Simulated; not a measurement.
# MgSn4N: a trial structure relaxed, part 2 of 4

Aim: relax a trial structure of MgSn4N and see where it ends.

DFT PBE, scalar-relativistic, plane waves, PAW. Earlier steps stand in the parts before.

## Step 3: Coarse relaxation

input.yaml: that of step 2 with these lines changed.

```diff
@@ -25 +25,6 @@
   eigenvalues: true
+relax:
+  adjacent_minimum: "off"
+  f_tol: 0.04
+  max_steps: 70
+  cell: { stress_tol: 0.4 }
```

Run with:

```bash
$ dft run input.yaml --threads 1 --pin off --max-ram 2560MiB --backend cpu --events-out ev --progress --plain --runs-dir out
```

The log of the run:

```text
Warning: RAYON_NUM_THREADS=1 ignored (pool sized by the plan → 1); use --threads N
Engine: dft, x86_64-unknown-linux-gnu
[... 5 set-up lines as earlier in the session ...]
  parameter kappa = 0.804
  parameter beta = 0.06672455060314922
  exchange = pbe_x(kappa = kappa, mu = beta*pi^2/3)
  correlation = pbe_c(beta = beta)
Crystal: 6 atoms, lattice volume = 128.153 Å³
Basis set: ecut = 420 eV, 2501 PW (Γ), exchange–correlation on 60×60×120 points (8 copies of the dense FFT grid, shifted against one another)
Bands: 43, of which v1, the nominal top of the filled ones, is band 36 counted from 1 (35 counted from 0)
[... 1 set-up line as earlier in the session ...]
Space group: P6/mmm (ITA 191), of the structure as read, at distance tolerance 5.0e-5 Å
k-points: 14 of 72
Non-local potential: Mg, projectors of the file, l = 0: 3, l = 1: 2, l = 2: 1
Non-local potential: Sn, projectors of the file, l = 0: 2, l = 1: 2, l = 2: 2, l = 3: 2
Non-local potential: N, projectors of the file, l = 0: 2, l = 1: 2, l = 2: 1
PAW form: soft (Blöchl's): semilocal exchange-correlation on the pseudo side does not see the compensation charge
PAW one-centre angular grid: Mg, 110 points (default); XC on 64 Gauss nodes
PAW one-centre angular grid: Sn, 590 points (default); XC on 64 Gauss nodes
PAW one-centre angular grid: N, 110 points (default); XC on 64 Gauss nodes
Initial density: superposition of atomic densities (neutral atoms: chi_scale 0, normalization atom), corrected by the library's trained network
Initial wavefunctions: pseudopotential atomic-orbital guess
Functional: x = pbe(κ = 0.804, μ = 0.2195149727645171), c = pbe(β = 0.06672455060314922)
SCF iter   1: F=—  HF=-26391.703411 eV  |F-HF|=—  |Δ(HF+E_count)|=         —  Δρ=1.03e-2  dr2=2.88e-1  ethr=1.77e-3  ⟨swp⟩=9.1  Hψ=2935  notcnv=0
preconditioner: auto → Kerker (q_TF=auto, 2.473 Å⁻¹)  [metal: Δε(μ)=0.098 eV  Ē_g=18.818 eV  σ=0.100 eV  W_gap=0.49  n_scr=36 (ndim 8)  ℏωp=26.0 eV  f_vac=0.000  D(μ)=5.20/eV (n_scr^D=36)]
SCF iter   2: F=—  HF=-26391.682617 eV  |F-HF|=—  |Δ(HF+E_count)|=   2.08e-2  Δρ=5.21e-3  dr2=7.91e-2  ethr=4.05e-4  ⟨swp⟩=1.0  Hψ=714  notcnv=0
SCF iter   3: F=—  HF=-26391.672380 eV  |F-HF|=—  |Δ(HF+E_count)|=   1.02e-2  Δρ=1.28e-3  dr2=6.64e-3  ethr=1.11e-4  ⟨swp⟩=2.0  Hψ=622  notcnv=0
SCF iter   4: F=—  HF=-26391.671289 eV  |F-HF|=—  |Δ(HF+E_count)|=   1.09e-3  Δρ=6.83e-4  dr2=1.05e-3  ethr=9.35e-6  ⟨swp⟩=2.0  Hψ=730  notcnv=0
SCF iter   5: F=—  HF=-26391.671004 eV  |F-HF|=—  |Δ(HF+E_count)|=   2.84e-4  Δρ=2.04e-4  dr2=6.71e-5  ethr=1.48e-6  ⟨swp⟩=2.0  Hψ=883  notcnv=0
SCF iter   6: F=—  HF=-26391.670990 eV  |F-HF|=—  |Δ(HF+E_count)|=   1.42e-5  Δρ=1.14e-4  dr2=1.75e-5  ethr=9.44e-8  ⟨swp⟩=2.0  Hψ=820  notcnv=0  defer=1
SCF iter   7: F=—  HF=-26391.670989 eV  |F-HF|=—  |Δ(HF+E_count)|=   1.01e-6  Δρ=2.20e-5  dr2=1.66e-6  ethr=2.47e-8  ⟨swp⟩=1.9  Hψ=619  notcnv=0  defer=2
SCF iter   8: F=—  HF=-26391.670989 eV  |F-HF|=—  |Δ(HF+E_count)|=   7.67e-8  Δρ=9.72e-6  dr2=4.84e-7  ethr=2.33e-9  ⟨swp⟩=2.0  Hψ=777  notcnv=0  defer=2
SCF iter   9: F=-26391.670989 eV  HF=-26391.670989 eV  |F-HF|=6.18e-9  |Δ(HF+E_count)|=   2.11e-8  Δρ=2.63e-6  dr2=1.43e-8  ethr=1.41e-10  ⟨swp⟩=9.3  Hψ=2696  notcnv=0
SCF 1 converged in 9 iterations: F = -26391.670989 eV  dr2 = 1.43e-8
relax step   1: F+E_penalty+E_count = -26391.67098914 eV  Δ(F+E_penalty+E_count) = +0.000e0 eV  max|allowed force component| = 9.052e-1 eV/Å  Δτ_max = 0.0000 Å  P = +35.135 GPa  Ω = 128.153 Å³  (9 SCF iters, dr2 threshold 1.00e-7 eV, accepted)
Crystal: 6 atoms, lattice volume = 140.224 Å³
Basis set: ecut = 420 eV, 2735 PW (Γ), exchange–correlation on 60×60×120 points (8 copies of the dense FFT grid, shifted against one another)
Initial density: handed on by an earlier stage of this run
Initial wavefunctions: those handed on with the density
iter 1 solved again at ethr=1.43e-3 eV; its pass at ethr=3.10e-3 eV (dr2=1.01e0 eV) is discarded
SCF iter   1: F=—  HF=-26395.172253 eV  |F-HF|=—  |Δ(HF+E_count)|=         —  Δρ=1.27e-2  dr2=1.01e0  ethr=1.43e-3  ⟨swp⟩=1.0  Hψ=3538  notcnv=0
preconditioner: auto → Resta (q_TF=auto, 2.436 Å⁻¹)  ε∞=2.8  [insulator: Δε(μ)=0.103 eV  Ē_g=18.460 eV  σ=0.100 eV  W_gap=0.53  n_scr=36 (ndim 8)  ℏωp=24.9 eV  f_vac=0.000  D(μ)=3.77/eV (n_scr^D=24)  ε∞_Penn≈2.8]
SCF iter   2: F=—  HF=-26395.102911 eV  |F-HF|=—  |Δ(HF+E_count)|=   6.93e-2  Δρ=4.36e-3  dr2=2.80e-2  ethr=1.43e-3  ⟨swp⟩=2.4  Hψ=738  notcnv=0
preconditioner: auto → Kerker (q_TF=auto, 2.436 Å⁻¹)  [metal: Δε(μ)=0.069 eV  Ē_g=18.396 eV  σ=0.100 eV  W_gap=0.35  n_scr=36 (ndim 8)  ℏωp=24.9 eV  f_vac=0.000  D(μ)=3.17/eV (n_scr^D=22)]
SCF iter   3: F=—  HF=-26395.103019 eV  |F-HF|=—  |Δ(HF+E_count)|=   1.08e-4  Δρ=2.57e-3  dr2=1.29e-2  ethr=3.94e-5  ⟨swp⟩=1.3  Hψ=692  notcnv=0
SCF iter   4: F=—  HF=-26395.102242 eV  |F-HF|=—  |Δ(HF+E_count)|=   7.77e-4  Δρ=4.39e-4  dr2=5.48e-4  ethr=1.81e-5  ⟨swp⟩=2.0  Hψ=689  notcnv=0
SCF iter   5: F=—  HF=-26395.102224 eV  |F-HF|=—  |Δ(HF+E_count)|=   1.76e-5  Δρ=1.61e-4  dr2=7.98e-5  ethr=7.72e-7  ⟨swp⟩=2.0  Hψ=788  notcnv=0
SCF iter   6: F=—  HF=-26395.102218 eV  |F-HF|=—  |Δ(HF+E_count)|=   6.71e-6  Δρ=4.99e-5  dr2=3.31e-6  ethr=1.12e-7  ⟨swp⟩=2.3  Hψ=1049  notcnv=0
SCF iter   7: F=—  HF=-26395.102218 eV  |F-HF|=—  |Δ(HF+E_count)|=   1.58e-7  Δρ=1.56e-5  dr2=1.01e-6  ethr=8.45e-10  ⟨swp⟩=9.5  Hψ=2771  notcnv=0
SCF iter   8: F=-26395.102218 eV  HF=-26395.102218 eV  |F-HF|=5.46e-8  |Δ(HF+E_count)|=   4.54e-8  Δρ=6.27e-6  dr2=1.28e-7  ethr=8.45e-10  ⟨swp⟩=4.9  Hψ=2178  notcnv=0
SCF 2 converged in 8 iterations: F = -26395.102218 eV  dr2 = 1.28e-7
relax step   2: F+E_penalty+E_count = -26395.10221780 eV  Δ(F+E_penalty+E_count) = -3.431e0 eV  max|allowed force component| = 7.000e-1 eV/Å  Δτ_max = 0.0314 Å  P = +17.778 GPa  Ω = 140.224 Å³  energy of the carried Pulay correction = -9.304e-3 eV  (8 SCF iters, dr2 threshold 6.00e-7 eV, accepted)
Crystal: 6 atoms, lattice volume = 147.023 Å³
Basis set: ecut = 420 eV, 2891 PW (Γ), exchange–correlation on 60×60×120 points (8 copies of the dense FFT grid, shifted against one another)
iter 1 solved again at ethr=1.31e-3 eV; its pass at ethr=3.10e-3 eV (dr2=9.29e-1 eV) is discarded
SCF iter   1: F=—  HF=-26397.377581 eV  |F-HF|=—  |Δ(HF+E_count)|=         —  Δρ=1.49e-2  dr2=9.33e-1  ethr=1.31e-3  ⟨swp⟩=1.0  Hψ=3552  notcnv=0
preconditioner: auto → Resta (q_TF=auto, 2.417 Å⁻¹)  ε∞=2.8  [insulator: Δε(μ)=0.233 eV  Ē_g=18.133 eV  σ=0.100 eV  W_gap=0.90  n_scr=36 (ndim 8)  ℏωp=24.3 eV  f_vac=0.000  D(μ)=1.16/eV (n_scr^D=2)  ε∞_Penn≈2.8]
SCF iter   2: F=—  HF=-26397.298766 eV  |F-HF|=—  |Δ(HF+E_count)|=   7.88e-2  Δρ=4.40e-3  dr2=2.95e-2  ethr=1.31e-3  ⟨swp⟩=2.6  Hψ=760  notcnv=0
SCF iter   3: F=—  HF=-26397.297870 eV  |F-HF|=—  |Δ(HF+E_count)|=   8.96e-4  Δρ=2.10e-3  dr2=7.11e-3  ethr=4.15e-5  ⟨swp⟩=1.8  Hψ=672  notcnv=0
SCF iter   4: F=—  HF=-26397.298267 eV  |F-HF|=—  |Δ(HF+E_count)|=   3.97e-4  Δρ=4.50e-4  dr2=2.35e-4  ethr=1.00e-5  ⟨swp⟩=2.0  Hψ=633  notcnv=0
SCF iter   5: F=—  HF=-26397.298358 eV  |F-HF|=—  |Δ(HF+E_count)|=   9.04e-5  Δρ=7.94e-5  dr2=1.62e-5  ethr=3.31e-7  ⟨swp⟩=2.0  Hψ=887  notcnv=0
SCF iter   6: F=—  HF=-26397.298358 eV  |F-HF|=—  |Δ(HF+E_count)|=   1.01e-7  Δρ=2.52e-5  dr2=9.65e-7  ethr=2.29e-8  ⟨swp⟩=2.0  Hψ=1040  notcnv=0
SCF iter   7: F=-26397.298358 eV  HF=-26397.298358 eV  |F-HF|=5.61e-8  |Δ(HF+E_count)|=   4.98e-7  Δρ=7.60e-6  dr2=1.07e-7  ethr=8.45e-10  ⟨swp⟩=7.7  Hψ=2656  notcnv=0
SCF 3 converged in 7 iterations: F = -26397.298358 eV  dr2 = 1.07e-7
relax step   3: F+E_penalty+E_count = -26397.29835837 eV  Δ(F+E_penalty+E_count) = -2.196e0 eV  max|allowed force component| = 3.942e-1 eV/Å  Δτ_max = 0.0991 Å  P = +8.548 GPa  Ω = 147.023 Å³  energy of the carried Pulay correction = -1.419e-2 eV  (7 SCF iters, dr2 threshold 6.00e-7 eV, accepted)
[... from here on, the SCF cycles and remarks between the steps are left out ...]
relax step   4: F+E_penalty+E_count = -26398.33167063 eV  Δ(F+E_penalty+E_count) = -1.033e0 eV  max|allowed force component| = 1.985e-1 eV/Å  Δτ_max = 0.0723 Å  P = +3.055 GPa  Ω = 150.552 Å³  energy of the carried Pulay correction = -1.663e-2 eV  (7 SCF iters, dr2 threshold 6.00e-7 eV, accepted)
relax step   5: F+E_penalty+E_count = -26398.92635331 eV  Δ(F+E_penalty+E_count) = -5.947e-1 eV  max|allowed force component| = 1.911e-1 eV/Å  Δτ_max = 0.0367 Å  P = +1.016 GPa  Ω = 149.106 Å³  energy of the carried Pulay correction = -1.564e-2 eV  (7 SCF iters, dr2 threshold 6.00e-7 eV, accepted)
relax step   6: F+E_penalty+E_count = -26399.29381099 eV  Δ(F+E_penalty+E_count) = -3.675e-1 eV  max|allowed force component| = 5.571e-2 eV/Å  Δτ_max = 0.0318 Å  P = +0.589 GPa  Ω = 145.440 Å³  energy of the carried Pulay correction = -1.307e-2 eV  (7 SCF iters, dr2 threshold 6.00e-7 eV, accepted)
relax step   7: F+E_penalty+E_count = -26399.40583899 eV  Δ(F+E_penalty+E_count) = -1.120e-1 eV  max|allowed force component| = 3.841e-1 eV/Å  Δτ_max = 0.0220 Å  P = +0.532 GPa  Ω = 141.181 Å³  energy of the carried Pulay correction = -1.001e-2 eV  (7 SCF iters, dr2 threshold 6.00e-7 eV, accepted)
relax step   8: F+E_penalty+E_count = -26399.47836945 eV  Δ(F+E_penalty+E_count) = -7.253e-2 eV  max|allowed force component| = 1.124e-1 eV/Å  Δτ_max = 0.0983 Å  P = -0.366 GPa  Ω = 140.405 Å³  energy of the carried Pulay correction = -9.438e-3 eV  (7 SCF iters, dr2 threshold 6.00e-7 eV, accepted)
relax step   9: F+E_penalty+E_count = -26399.48292207 eV  Δ(F+E_penalty+E_count) = -4.553e-3 eV  max|allowed force component| = 2.908e-2 eV/Å  Δτ_max = 0.0332 Å  P = -0.301 GPa  Ω = 139.751 Å³  energy of the carried Pulay correction = -8.955e-3 eV  (6 SCF iters, dr2 threshold 6.00e-7 eV, accepted)
relax step  10: F+E_penalty+E_count = -26399.48434974 eV  Δ(F+E_penalty+E_count) = -1.428e-3 eV  max|allowed force component| = 9.601e-4 eV/Å  Δτ_max = 0.0078 Å  P = +0.086 GPa  Ω = 139.233 Å³  energy of the carried Pulay correction = -8.572e-3 eV  (6 SCF iters, dr2 threshold 4.17e-7 eV, accepted)
relax step  11: F+E_penalty+E_count = -26399.69725688 eV  Δ(F+E_penalty+E_count) = -2.129e-1 eV  max|allowed force component| = 2.225e-3 eV/Å  Δτ_max = 0.0000 Å  P = +1.839 GPa  Ω = 139.233 Å³  stress off target by 2.73e0 GPa  SCF on the basis re-selected at this cell (its energy is not comparable with the rows above)  (8 SCF iters)
relax step  12: F+E_penalty+E_count = -26399.74463844 eV  Δ(F+E_penalty+E_count) = -4.738e-2 eV  max|allowed force component| = 4.319e-3 eV/Å  Δτ_max = 0.0172 Å  P = +0.675 GPa  Ω = 141.155 Å³  energy of the carried Pulay correction = -1.153e-3 eV  (6 SCF iters, dr2 threshold 6.00e-7 eV, accepted)
relax step  13: F+E_penalty+E_count = -26399.88429854 eV  Δ(F+E_penalty+E_count) = -1.397e-1 eV  max|allowed force component| = 1.961e-1 eV/Å  Δτ_max = 0.0509 Å  P = +0.104 GPa  Ω = 140.489 Å³  energy of the carried Pulay correction = -8.205e-4 eV  (6 SCF iters, dr2 threshold 6.00e-7 eV, accepted)
relax step  14: F+E_penalty+E_count = -26400.12919751 eV  Δ(F+E_penalty+E_count) = -2.449e-1 eV  max|allowed force component| = 1.108e-1 eV/Å  Δτ_max = 0.0873 Å  P = +1.381 GPa  Ω = 136.171 Å³  energy of the carried Pulay correction = +1.433e-3 eV  (7 SCF iters, dr2 threshold 6.00e-7 eV, accepted)
relax step  15: F+E_penalty+E_count = -26400.11986335 eV  Δ(F+E_penalty+E_count) = +9.334e-3 eV  max|allowed force component| = 3.769e-1 eV/Å  Δτ_max = 0.0307 Å  P = +6.559 GPa  Ω = 131.899 Å³  energy of the carried Pulay correction = +3.241e-3 eV  (7 SCF iters, dr2 threshold 6.00e-7 eV, rejected (line search))
relax step  16: F+E_penalty+E_count = -26400.27408004 eV  Δ(F+E_penalty+E_count) = -1.449e-1 eV  max|allowed force component| = 4.203e-1 eV/Å  Δτ_max = 0.0217 Å  P = +0.997 GPa  Ω = 138.334 Å³  energy of the carried Pulay correction = +2.897e-4 eV  (8 SCF iters, accepted)
relax step  17: F+E_penalty+E_count = -26400.35923139 eV  Δ(F+E_penalty+E_count) = -8.515e-2 eV  max|allowed force component| = 2.455e-1 eV/Å  Δτ_max = 0.0485 Å  P = +1.607 GPa  Ω = 139.674 Å³  energy of the carried Pulay correction = -4.928e-4 eV  (6 SCF iters, dr2 threshold 6.00e-7 eV, accepted)
relax step  18: F+E_penalty+E_count = -26400.37874491 eV  Δ(F+E_penalty+E_count) = -1.951e-2 eV  max|allowed force component| = 2.541e-2 eV/Å  Δτ_max = 0.0109 Å  P = -0.003 GPa  Ω = 143.282 Å³  energy of the carried Pulay correction = -2.734e-3 eV  (6 SCF iters, dr2 threshold 6.00e-7 eV, accepted)
relax step  19: F+E_penalty+E_count = -26400.40777616 eV  Δ(F+E_penalty+E_count) = -2.903e-2 eV  max|allowed force component| = 2.526e-2 eV/Å  Δτ_max = 0.0000 Å  P = +0.202 GPa  Ω = 143.282 Å³  stress off target by 4.06e-1 GPa  SCF on the basis re-selected at this cell (its energy is not comparable with the rows above)  (6 SCF iters)
relax step  20: F+E_penalty+E_count = -26400.40896817 eV  Δ(F+E_penalty+E_count) = -1.192e-3 eV  max|allowed force component| = 2.225e-3 eV/Å  Δτ_max = 0.0005 Å  P = +0.020 GPa  Ω = 144.213 Å³  energy of the carried Pulay correction = -5.074e-4 eV  (6 SCF iters, dr2 threshold 4.12e-7 eV, accepted)
iter 1 solved again at ethr=4.48e-8 eV; its pass at ethr=3.10e-3 eV (dr2=3.18e-5 eV) is discarded
SCF iter   1: F=—  HF=-26400.409522 eV  |F-HF|=—  |Δ(HF+E_count)|=         —  Δρ=2.03e-5  dr2=2.04e-7  ethr=4.48e-8  ⟨swp⟩=3.9  Hψ=4279  notcnv=0
preconditioner: auto → Kerker (q_TF=auto, 2.424 Å⁻¹)  [metal: Δε(μ)=0.024 eV  Ē_g=17.869 eV  σ=0.100 eV  W_gap=0.13  n_scr=28 (ndim 8)  ℏωp=24.5 eV  f_vac=0.000  D(μ)=3.70/eV (n_scr^D=20)]
SCF iter   2: F=—  HF=-26400.409527 eV  |F-HF|=—  |Δ(HF+E_count)|=   4.96e-6  Δρ=1.02e-5  dr2=4.37e-8  ethr=2.87e-10  ⟨swp⟩=2.1  Hψ=1103  notcnv=0
iter 3 did not close the SCF: its close was put off for the readings that it lacked (scf_convergence_deferred on its scf_iter line)
SCF iter   3: F=-26400.409528 eV  HF=-26400.409528 eV  |F-HF|=2.14e-9  |Δ(HF+E_count)|=   3.32e-7  Δρ=1.22e-6  dr2=1.27e-9  ethr=6.15e-11  ⟨swp⟩=2.0  Hψ=764  notcnv=0
iter 4 did not close the SCF: its close was put off for the readings that it lacked (scf_convergence_deferred on its scf_iter line)
SCF iter   4: F=-26400.409528 eV  HF=-26400.409528 eV  |F-HF|=2.91e-11  |Δ(HF+E_count)|=   2.48e-9  Δρ=4.48e-7  dr2=3.55e-10  ethr=1.79e-12  ⟨swp⟩=2.1  Hψ=1007  notcnv=0
iter 5 did not close the SCF: its close was put off for the readings that it lacked (scf_convergence_deferred on its scf_iter line)
SCF iter   5: F=-26400.409528 eV  HF=-26400.409528 eV  |F-HF|=2.91e-11  |Δ(HF+E_count)|=  1.53e-10  Δρ=1.15e-7  dr2=5.45e-11  ethr=1.00e-12  ⟨swp⟩=2.0  Hψ=763  notcnv=0
SCF iter   6: F=-26400.409528 eV  HF=-26400.409528 eV  |F-HF|=3.64e-12  |Δ(HF+E_count)|=  3.64e-12  Δρ=3.23e-8  dr2=3.09e-12  ethr=1.00e-12  ⟨swp⟩=2.4  Hψ=1719  notcnv=0
SCF 21 converged in 6 iterations: F = -26400.409528 eV  dr2 = 3.09e-12
relax step  21: F+E_penalty+E_count = -26400.40952762 eV  Δ(F+E_penalty+E_count) = -5.594e-4 eV  max|allowed force component| = 2.277e-3 eV/Å  Δτ_max = 0.0000 Å  P = +0.021 GPa  Ω = 144.213 Å³  stress off target by 4.70e-2 GPa  SCF on the basis re-selected at this cell (its energy is not comparable with the rows above)  (6 SCF iters)
basis re-selected at this cell: Δ(F+E_penalty+E_count) = -5.594e-4 eV, ΔP = +0.000 GPa vs the last step (what re-selecting the basis moved, of the pressure what is left beyond the Pulay correction that the steps carried, after the strain that the cell walked since its last selection, with what the two solves' SCF thresholds leave and, on support functions, any second-order correction that the steps lacked; it is no measure of the basis error at this ecutwfc). This SCF's stress stands 4.70e-2 GPa from its target on what of the cell is left free (relax.cell.stress_tol is 4.00e-1 GPa) and its largest allowed force component is 2.28e-3 eV/Å (relax.f_tol is 4.00e-2 eV/Å): within both
SCF converged after 6 iterations
Free energy (F): -26400.409528 eV
Harris-Foulkes:  -26400.409528 eV  (|F-HF|=3.64e-12)
Internal energy: -26400.391044 eV  (E = F + TS)
E sigma→0 (E₀):  -26400.400286 eV
Entropy (-TS):   -0.018484 eV (-3.081 meV/atom)
Fermi energy:    9.267360 eV
--- Per-component energies (eV) ---
  E_band       = -737.427862
  E_kinetic    = 940.188911
  E_local      = -5393.572189  (includes V_loc(G=0)·N_el)
  E_nonlocal   = 12.628780
  E_hartree    = 2830.362120
  E_xc         = -1616.538399
  E_vxc        = -493.854904  (∫ρ·V_xc dr)
  E_paw        = -16961.234518  (= ΣΔE_a)
  E_vpaw       = -1463.542819  (= ΣTr[D̂ρ^β])
  E_aug_tail   = 0.000069  (compensation charges beyond the density's cutoff)
  E_ewald      = -6212.225818
  E_smearing   = -0.018484  (= −TS)
  E_closure    = 0.000000  (closes the sum)
  Σ components = -26400.409528   (vs F -26400.409528, Δ=0.00e0)
--- Forces (eV/Å), atoms counted from 1 ---
  atom   1  Mg     0.00000000     0.00000000     0.00000000
  atom   2  Sn     0.00000000     0.00000000     0.00227748
  atom   3  Sn    -0.00000000     0.00000000    -0.00227748
  atom   4  Sn    -0.00000000    -0.00000000     0.00227748
  atom   5  Sn    -0.00000000    -0.00000000    -0.00227748
  atom   6  N      0.00000000     0.00000000     0.00000000
  max |Σ_I F_I| component: 9.25e-17 eV/Å
--- Stress (GPa, compression-positive) ---
        0.047016       0.000000      -0.000000
        0.000000       0.047016       0.000000
       -0.000000       0.000000      -0.032143
  P = ⅓ Tr σ = 0.0206 GPa (0.206 kbar)
--- Band table (eV; the first three rows and the last of 14) ---
  k-point 0: bands = ["-67.4907", "-34.2721", "-34.2721", "-34.1909", "-12.9906", "-12.9166", "-12.6640", "-12.6640", "-12.5905", "-12.5905", "-12.5120", "-12.5120", "-12.4738", "-12.4738", "-12.4319", "-12.4319", "-12.3966", "-12.3966", "-12.3447", "-12.3447", "-12.3032", "-12.3032", "-12.2135", "-12.0870", "-2.9730", "-1.1305", "2.4584", "3.0325", "4.4653", "6.0608", "6.0608", "7.2221", "7.2221", "7.4999", "7.9451", "8.2884", "9.8508", "9.8508", "10.2766", "10.2766", "10.4084", "12.6341", "12.6341"]
  k-point 1: bands = ["-67.4907", "-34.2721", "-34.2721", "-34.1909", "-12.6327", "-12.5778", "-12.5370", "-12.5228", "-12.5228", "-12.5009", "-12.5009", "-12.4884", "-12.4884", "-12.4880", "-12.4880", "-12.4797", "-12.4585", "-12.4585", "-12.4455", "-12.4455", "-12.4150", "-12.4150", "-12.4072", "-12.4072", "-2.7899", "-0.5706", "0.2357", "3.6425", "3.7102", "7.2360", "7.2360", "7.5067", "7.5700", "7.5700", "7.7375", "7.7375", "9.1461", "9.1461", "10.3723", "10.4278", "12.4736", "12.7111", "12.7111"]
  k-point 2: bands = ["-67.4907", "-34.2721", "-34.2721", "-34.1909", "-12.9868", "-12.9219", "-12.6657", "-12.6606", "-12.5943", "-12.5888", "-12.5260", "-12.5161", "-12.4862", "-12.4798", "-12.4264", "-12.4171", "-12.3972", "-12.3837", "-12.3455", "-12.3426", "-12.3054", "-12.3024", "-12.2014", "-12.0920", "-2.8984", "-1.0848", "1.9388", "3.1921", "4.5502", "5.6055", "6.1617", "7.1006", "7.2199", "7.8893", "8.0585", "8.1362", "9.2782", "9.5760", "10.3343", "10.5694", "11.7077", "13.2454", "13.2521"]
  k-point 13: bands = ["-67.4907", "-34.2721", "-34.2721", "-34.1909", "-12.6022", "-12.6022", "-12.5579", "-12.5550", "-12.5550", "-12.5529", "-12.5212", "-12.5052", "-12.4887", "-12.4887", "-12.4689", "-12.4689", "-12.4516", "-12.4356", "-12.4356", "-12.4331", "-12.4255", "-12.4255", "-12.3510", "-12.3481", "-2.5969", "0.9790", "0.9790", "1.1326", "1.1326", "4.6801", "6.8091", "8.3492", "8.3492", "8.6920", "9.5292", "9.5292", "10.8593", "10.8593", "11.7772", "12.2557", "12.2557", "12.7344", "12.7344"]
--- Relaxed structure (18 steps of the walk, 17 accepted, 3 SCFs on fresh bases) ---
  F+E_penalty+E_count = -26400.40952762 eV   max|allowed force component| = 2.277e-3 eV/Å   (the final SCF, on the basis selected at the relaxed cell)
  cell:  # Å, volume = 144.2133 Å³
    - [5.495269858531411, 2.2354623110930957e-32, -1.4409269538028317e-32]
    - [-2.7476349292657054, 4.75904329813912, -2.1224071827020477e-18]
    - [-3.0249232427193846e-32, -5.376920656621399e-18, 5.514379769502674]
  atoms:
    - { symbol: Mg, position: [5.296307347064899e-34, -6.7407548053553255e-34, 0.5000000000000001] }
    - { symbol: Sn, position: [0.3333333333333333, 0.6666666666666666, 0.7523309688664948] }
    - { symbol: Sn, position: [0.3333333333333333, 0.6666666666666666, 0.24766903113350533] }
    - { symbol: Sn, position: [0.6666666666666666, 0.3333333333333333, 0.7523309688664949] }
    - { symbol: Sn, position: [0.6666666666666666, 0.3333333333333333, 0.24766903113350533] }
    - { symbol: N, position: [2.6831697082631514e-34, -7.931288392719151e-34, -3.8848200504452226e-19] }
```

It took 4.2 min on 1 thread of Intel Xeon at 2.50GHz (Skylake/Cascade Lake), shared host; peak memory 0.45 GiB.

Relaxation path:

| step | E - E(step 1) (eV/cell) | largest force component (eV/Å) | pressure (GPa) | volume (Å³) |
| --- | --- | --- | --- | --- |
| 1 | 0.0000 | 0.9052 | 35.13 | 128.15 |
| 2 | -3.4312 | 0.7000 | 17.78 | 140.22 |
| 3 | -5.6274 | 0.3942 | 8.55 | 147.02 |
| 4 | -6.6607 | 0.1985 | 3.06 | 150.55 |
| 5 | -7.2554 | 0.1911 | 1.02 | 149.11 |
| 6 | -7.6228 | 0.0557 | 0.59 | 145.44 |
| 7 | -7.7349 | 0.3841 | 0.53 | 141.18 |
| 8 | -7.8074 | 0.1124 | -0.37 | 140.41 |
| 9 | -7.8119 | 0.0291 | -0.30 | 139.75 |
| 10 | -7.8134 | 0.0010 | 0.09 | 139.23 |
| 11 | -8.0263 | 0.0022 | 1.84 | 139.23 |
| 12 | -8.0736 | 0.0043 | 0.67 | 141.15 |
| 13 | -8.2133 | 0.1961 | 0.10 | 140.49 |
| 14 | -8.4582 | 0.1108 | 1.38 | 136.17 |
| 15 | -8.4489 | 0.3769 | 6.56 | 131.90 |
| 16 | -8.6031 | 0.4203 | 1.00 | 138.33 |
| 17 | -8.6882 | 0.2455 | 1.61 | 139.67 |
| 18 | -8.7078 | 0.0254 | 0.00 | 143.28 |
| 19 | -8.7368 | 0.0253 | 0.20 | 143.28 |
| 20 | -8.7380 | 0.0022 | 0.02 | 144.21 |
| 21 | -8.7385 | 0.0023 | 0.02 | 144.21 |

Step 1 is the start. Steps 11, 19, 21 each repeat the geometry before them on a plane-wave basis chosen anew, so the energy can jump there without any move. Step 15 was tried and not accepted.

|  | before | after | change |
| --- | --- | --- | --- |
| a (Å) | 4.071 | 5.495 | +35.0 % |
| b (Å) | 4.071 | 5.495 | +35.0 % |
| c (Å) | 8.931 | 5.514 | -38.3 % |
| volume (Å³/atom) | 21.36 | 24.04 | +12.5 % |
| shortest distance (Å) | 2.350 | 2.731 | +16.2 % |
| space group (0.01 Å) | P6/mmm | P6/mmm | same |

Forces and stress were held to the start's 24 operations: a distortion of lower symmetry was not tested.

[end of part 2 of 4]
